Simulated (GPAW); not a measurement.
Write an ASE script for GPAW 26.7.0 that does the following.

```
Task                : equation of state
Functional          : LDA
Potentials or basis : the program's PAW data sets (release 1.2.1) made for this functional
Cutoff              : 600 eV
Basis               : pw
k mesh              : 8 × 8 × 5
Occupations         : fermi-dirac, width 0.05 eV
Spin                : collinear spin, ferromagnetic start
Starting moments    : [1.0, 4.0] μB
Maxiter             : 150
Eos scales          : [0.94, 0.96, 0.98, 1.0, 1.02, 1.04, 1.06]
```

The system is MnRu.

```xyz
2
Lattice="2.6252 0.0000 0.0000 -1.3126 2.2735 0.0000 0.0000 0.0000 4.0655" Properties=species:S:1:pos:R:3 pbc="T T T"
Ru    0.0000    1.5157    0.0000
Mn    1.3126    0.7578    2.0328
```

The cell comes from a database or a generator and needn't be the stable form of this composition.

These files were run (other wordings do the same):

run.py

```python
from ase import Atoms
from ase.eos import EquationOfState
from ase.io import Trajectory
from ase.units import GPa
from gpaw import GPAW, PW

atoms = Atoms(['Ru', 'Mn'],
              cell=[[2.6252191426, 0.0, 0.0],
                    [-1.3126095713, 2.273506468, 0.0],
                    [0.0, 0.0, 4.06550715]],
              scaled_positions=[[0.3333333333, 0.6666666667, 0.0],
                                [0.6666666667, 0.3333333333, 0.5]],
              pbc=True)
atoms.set_initial_magnetic_moments([1.0, 4.0])

traj = Trajectory('eos.traj', 'w')
volumes, energies = [], []
for x in [0.94, 0.96, 0.98, 1.0, 1.02, 1.04, 1.06]:
    a = atoms.copy()
    a.set_cell(atoms.cell * x**(1 / 3), scale_atoms=True)
    calc = GPAW(mode=PW(600),
                xc='LDA',
                kpts={'size': (8, 8, 5), 'gamma': True},
                occupations={'name': 'fermi-dirac', 'width': 0.05},
                nbands=29,
                convergence={'density': 1e-05, 'energy': 1e-05},
                maxiter=150,
                txt=f'eos-{x:.2f}.txt')
    a.calc = calc
    energies.append(a.get_potential_energy(force_consistent=True))
    volumes.append(a.get_volume())
    p = -a.get_stress()[:3].mean() / GPa
    calc.write(f'eos-{x:.2f}.gpw')
    traj.write(a)
    print(f'{x:.2f} {volumes[-1]:10.4f} A^3 {energies[-1]:14.6f} eV {p:9.3f} GPa', flush=True)

v0, e0, B = EquationOfState(volumes, energies, eos='birchmurnaghan').fit()
print(f'V0 = {v0:.4f} A^3, E0 = {e0:.6f} eV, B0 = {B / GPa:.2f} GPa')
```

Potentials or basis: the program's PAW data sets (release 1.2.1) made for this functional, pw.

Launch:

```bash
$ OMP_NUM_THREADS=1 python run.py
```

Results of the run:

* Equilibrium volume: 11.69 Å³/atom
* Bulk modulus at fixed shape and positions: 343 GPa
* Pressure derivative of the bulk modulus: 4.6

Caveat: the cell was scaled at fixed shape and fractional positions, which overstates the stiffness of a crystal with free parameters, most of all of layers and chains.

It took 3 min on 1 thread of AMD EPYC 7R43 64-Core Processor (Zen 3) (shared host), peak memory 0.26 GiB.
